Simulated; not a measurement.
# BN: a line through a two-coordinate scan, part 2 of 2

How does the energy of BN (P4_2/mnm, No. 136; 8 atoms in the cell) vary with engineering shear strain xz, at normal strain along z = 2.75 %?

DFT PBEsol, scalar-relativistic, plane waves, PAW. Earlier steps stand in the parts before.

**7. The run at (−3.5 %, 2.75 %)**

Input file input.yaml:

```yaml
crystal:
  lattice:
    - [4.3982250342, 0.0, -0.0769689381]
    - [0.0, 4.3982250342, 0.0]
    - [-0.0444155909, 0.0, 2.6078296923]
  atoms:
    - { symbol: B, position: [0.1741337327, 0.8258662673, 0.5] }
    - { symbol: B, position: [0.3258662673, 0.3258662673, 0.0] }
    - { symbol: B, position: [0.6741337327, 0.6741337327, 0.0] }
    - { symbol: B, position: [0.8258662673, 0.1741337327, 0.5] }
    - { symbol: "N", position: [0.8123909516, 0.8123909516, 0.5] }
    - { symbol: "N", position: [0.3123909516, 0.6876090484, 0.0] }
    - { symbol: "N", position: [0.6876090484, 0.3123909516, 0.0] }
    - { symbol: "N", position: [0.1876090484, 0.1876090484, 0.5] }
basis:
  ecutwfc: 520.0
kpoints:
  mp_grid: { grid: [6, 6, 10] }
hamiltonian:
  xc: pbesol
  pseudopotentials: { kind: paw, paw: { folder: soft_1 } }
scf:
  occupations: { method: gaussian, width: 0.05 }
output:
  forces: true
  stress: true
  eigenvalues: true
  write_density: true
  write_potential: true
  elf: true
  volumetric_format: npy
```

Launch:

```sh
dft run input.yaml --threads 2 --pin off --max-ram 4096MiB --backend cpu --events-out ev --progress --plain --runs-dir out
```

Log, shortened:

```text
Warning: <dir> the record states the generating functional pbe (its physics header spells it `PBE`), which answers neither for hamiltonian.xc's functional nor for the pbesol family's — results may be inconsistent (PPs are generated against a specific XC)
[...]
Warning: RAYON_NUM_THREADS=2 ignored (pool sized by the plan → 2); use --threads N
[...]
Pseudopotentials: kind: paw
Pseudopotential: B, paw, valence charge 3, recommended cutoff 420 eV (normal), <dir>
Pseudopotential: N, paw, valence charge 5, recommended cutoff 420 eV (normal), <dir>
Functional definition: PBEsol
[...]
Crystal: 8 atoms, lattice volume = 50.432 Å³
Basis set: ecut = 520 eV, 1355 PW (Γ), exchange–correlation on 72×72×40 points (8 copies of the dense FFT grid, shifted against one another)
Bands: 24, of which v1, the nominal top of the filled ones, is band 16 counted from 1 (15 counted from 0)
Symmetry: 4 space group operations
Space group: P21/c (ITA 14), of the structure as read, at distance tolerance 3.7e-5 Å
k-points: 128 of 360
[...]
SCF iter   7: F=-2134.300949 eV  HF=-2134.300949 eV  |F-HF|=1.02e-8  |Δ(HF+E_count)|=   1.84e-7  Δρ=7.50e-6  dr2=1.61e-8  ethr=3.13e-10  ⟨swp⟩=14.4  Hψ=22628  notcnv=0
[...]
SCF converged after 7 iterations
Free energy (F): -2134.300949 eV
[...]
E sigma→0 (E₀):  -2134.300949 eV
Fermi energy:    12.552656 eV
[...]
--- Forces (eV/Å), atoms counted from 1 ---
  atom   1  B      0.03541104    -0.03174200    -0.05698707
  atom   2  B     -0.03541104    -0.03174200     0.05698707
  atom   3  B      0.03541104     0.03174200    -0.05698707
  atom   4  B     -0.03541104     0.03174200     0.05698707
  atom   5  N     -0.11701635    -0.10456828     0.15524520
  atom   6  N     -0.11701635     0.10456828     0.15524520
  atom   7  N      0.11701635    -0.10456828    -0.15524520
  atom   8  N      0.11701635     0.10456828    -0.15524520
[...]
--- Stress (GPa, compression-positive) ---
       -2.013030       0.000000      11.628897
        0.000000      -2.312493      -0.000000
       11.628897      -0.000000     -24.688148
  P = ⅓ Tr σ = -9.6712 GPa (-96.712 kbar)
--- Band table (eV; the first three rows and the last of 128) ---
[... band rows left out ...]
[...]
```

Wall time 15 s (2 threads of Arm Neoverse N1, shared host); peak memory 0.43 GiB.

Density in a lattice plane of the grid's cell (edges 4.40 and 4.40 Å, at 0.000 of the third edge), which holds B and N.

Ten even steps from ' ' (0.06 e/Å³) to '@' (3.51 e/Å³):
```
                                                
              ....                              
        ....::::::::....                        
      ..::--++**++++--::................        
      ..--++%%@@@@%%**--::::..............      
      ..--**@@@@@@@@##==--::::............      
      ..--**%%@@@@@@##==--::::..........        
      ..::==##%%%%##++--::..............        
        ..::==++++==--::......::::::::..        
        ....::----::::......::::----::....      
          ..::::::::......::--==++++==::..      
          ..............::--++##%%%%##==::..    
          ..........::::--==##@@@@@@%%**--..    
        ............::::--==##@@@@@@@@**--..    
        ..............::::--**%%@@@@%%++--..    
          ................::--++++**++--::..    
                          ....::::::::....      
                                ....            
                                                
                                                
```
Columns run along the first of these edges and rows up along the second, over one cell in 24 and 20 even steps from the bottom left corner. Atoms in the plane (fractional): B at (0.33, 0.33), B at (0.67, 0.67), N at (0.31, 0.69), N at (0.69, 0.31).

ELF in the same plane.

Ten even steps from '0' (0.01) to '9' (0.91):
```
000001111110000000000000
000123444443211111111000
001356777776543222222100
002578777788864222332110
013677533689984101233210
013676311489994000122210
013677422489983000012210
003678776788753222333200
002579999875334678864210
001468999863236899986410
001246887643357899997520
000233322235788767787630
001221000038998422477631
001222100049998411367631
001233210148998633577631
001123322246888777787520
000122222234567777765310
000011111111234444432100
000000000000001111110000
000000000000000000000000
```
Columns run along the first of these edges and rows up along the second, over one cell in 24 and 20 even steps from the bottom left corner. Atoms in the plane (fractional): B at (0.33, 0.33), B at (0.67, 0.67), N at (0.31, 0.69), N at (0.69, 0.31).

Both are smooth fields of the valence electrons: close to the nuclei they are not physical.

Maxima of ELF outside the ion cores: 0.92 on the N–B line, 0.8 Å from N.

Energy on the map's scale: 21 meV/atom.

**8. The run at (0.0 %, 2.75 %)**

input.yaml, as its differences from that of step 7:

```diff
@@ -2,5 +2,5 @@
   lattice:
-    - [4.3982250342, 0.0, -0.0769689381]
+    - [4.3982250342, 0.0, 0.0]
     - [0.0, 4.3982250342, 0.0]
-    - [-0.0444155909, 0.0, 2.6078296923]
+    - [0.0, 0.0, 2.6078296923]
   atoms:
@@ -27,5 +27 @@
   eigenvalues: true
-  write_density: true
-  write_potential: true
-  elf: true
-  volumetric_format: npy
```

Launch:

```sh
dft run input.yaml --threads 2 --pin off --max-ram 4096MiB --backend cpu --events-out ev --progress --plain --runs-dir out
```

Log, shortened:

```text
Warning: <dir> the record states the generating functional pbe (its physics header spells it `PBE`), which answers neither for hamiltonian.xc's functional nor for the pbesol family's — results may be inconsistent (PPs are generated against a specific XC)
[...]
Warning: RAYON_NUM_THREADS=2 ignored (pool sized by the plan → 2); use --threads N
[...]
[... 4 set-up lines as earlier in the session ...]
[...]
Crystal: 8 atoms, lattice volume = 50.447 Å³
Basis set: ecut = 520 eV, 1373 PW (Γ), exchange–correlation on 72×72×40 points (8 copies of the dense FFT grid, shifted against one another)
Bands: 24, of which v1, the nominal top of the filled ones, is band 16 counted from 1 (15 counted from 0)
Symmetry: 16 space group operations
Space group: P42/mnm (ITA 136), of the structure as read, at distance tolerance 3.7e-5 Å
k-points: 60 of 360
[...]
SCF iter   7: F=-2134.362902 eV  HF=-2134.362902 eV  |F-HF|=1.31e-8  |Δ(HF+E_count)|=   1.78e-7  Δρ=8.12e-6  dr2=1.89e-8  ethr=3.13e-10  ⟨swp⟩=10.2  Hψ=7209  notcnv=0
[...]
SCF converged after 7 iterations
Free energy (F): -2134.362902 eV
[...]
E sigma→0 (E₀):  -2134.362902 eV
Fermi energy:    12.528712 eV
[...]
--- Forces (eV/Å), atoms counted from 1 ---
  atom   1  B      0.04701176    -0.04701176     0.00000000
  atom   2  B     -0.04701176    -0.04701176     0.00000000
  atom   3  B      0.04701176     0.04701176     0.00000000
  atom   4  B     -0.04701176     0.04701176     0.00000000
  atom   5  N     -0.12905490    -0.12905490     0.00000000
  atom   6  N     -0.12905490     0.12905490     0.00000000
  atom   7  N      0.12905490    -0.12905490     0.00000000
  atom   8  N      0.12905490     0.12905490     0.00000000
[...]
--- Stress (GPa, compression-positive) ---
       -2.427749       0.000000       0.000000
        0.000000      -2.427749       0.000000
        0.000000       0.000000     -24.964035
  P = ⅓ Tr σ = -9.9398 GPa (-99.398 kbar)
--- Band table (eV; the first three rows and the last of 60) ---
[... band rows left out ...]
[...]
```

It took 5.6 s on 2 threads of Arm Neoverse N1, shared host; peak memory 0.35 GiB.

On the map this point reads 14 meV/atom.

**9. What came out**

What follows sums up all 2 parts.

```
engineering shear strain xz (%)  step  energy (meV/atom)  slope (meV/atom per %)  pressure (GPa)  band gap on the k-mesh (eV)  largest force on an atom (eV/Å)
                          −14.0     3                138                   −17.8           −5.60                         4.26                             0.71
                          −10.5     4                 83                   −13.3           −7.51                         4.38                             0.49
                           −7.0     5                 45                    −8.9           −8.86                         4.48                             0.33
                           −3.5     7                 21                    −4.4           −9.67                         4.56                             0.22
                            0.0     8                 14                     0.0           −9.94                         4.59                             0.18
                            3.5     –                 21                     4.4           −9.67                         4.56                             0.22
                            7.0     –                 45                     8.9           −8.86                         4.48                             0.33
                           10.5     –                 83                    13.3           −7.51                         4.38                             0.49
                           14.0     –                138                    17.8           −5.60                         4.26                             0.71
```

Energies count from the relaxed crystal. Rows without a step come from runs not printed here or follow by symmetry. Slopes come from the forces (and the stress, where the cell changes), not from differences of energies.

```tsv
run	outcome
step 6, run with ecutwfc 14.7 Ry, xc_grid 4, dr2_threshold 1.0e-06 (against step 5)	+1.80 eV/atom; the pressure goes from -8.9 to 23.3 GPa; the gap on the mesh goes from 4.48 to 4.16 eV
```

In words: The lowest point computed on the line is at 0.0 %, 14 meV/atom from the zero. A fit to energies and slopes at the lowest point and its two neighbours puts the minimum at 0.00 %, with a curvature of about 1.3 meV/atom per %². Divided by the reference volume, that is a stiffness of about 330 GPa for this pattern of strain, with the ions clamped. The highest point computed, at −14.0 %, lies 124 meV/atom above the lowest. This is one cut through a surface in two coordinates; the map's lowest point lies off it.

These are semilocal Kohn-Sham gaps, which aren't the measured quantity. Such gaps usually fall short of the measured ones.
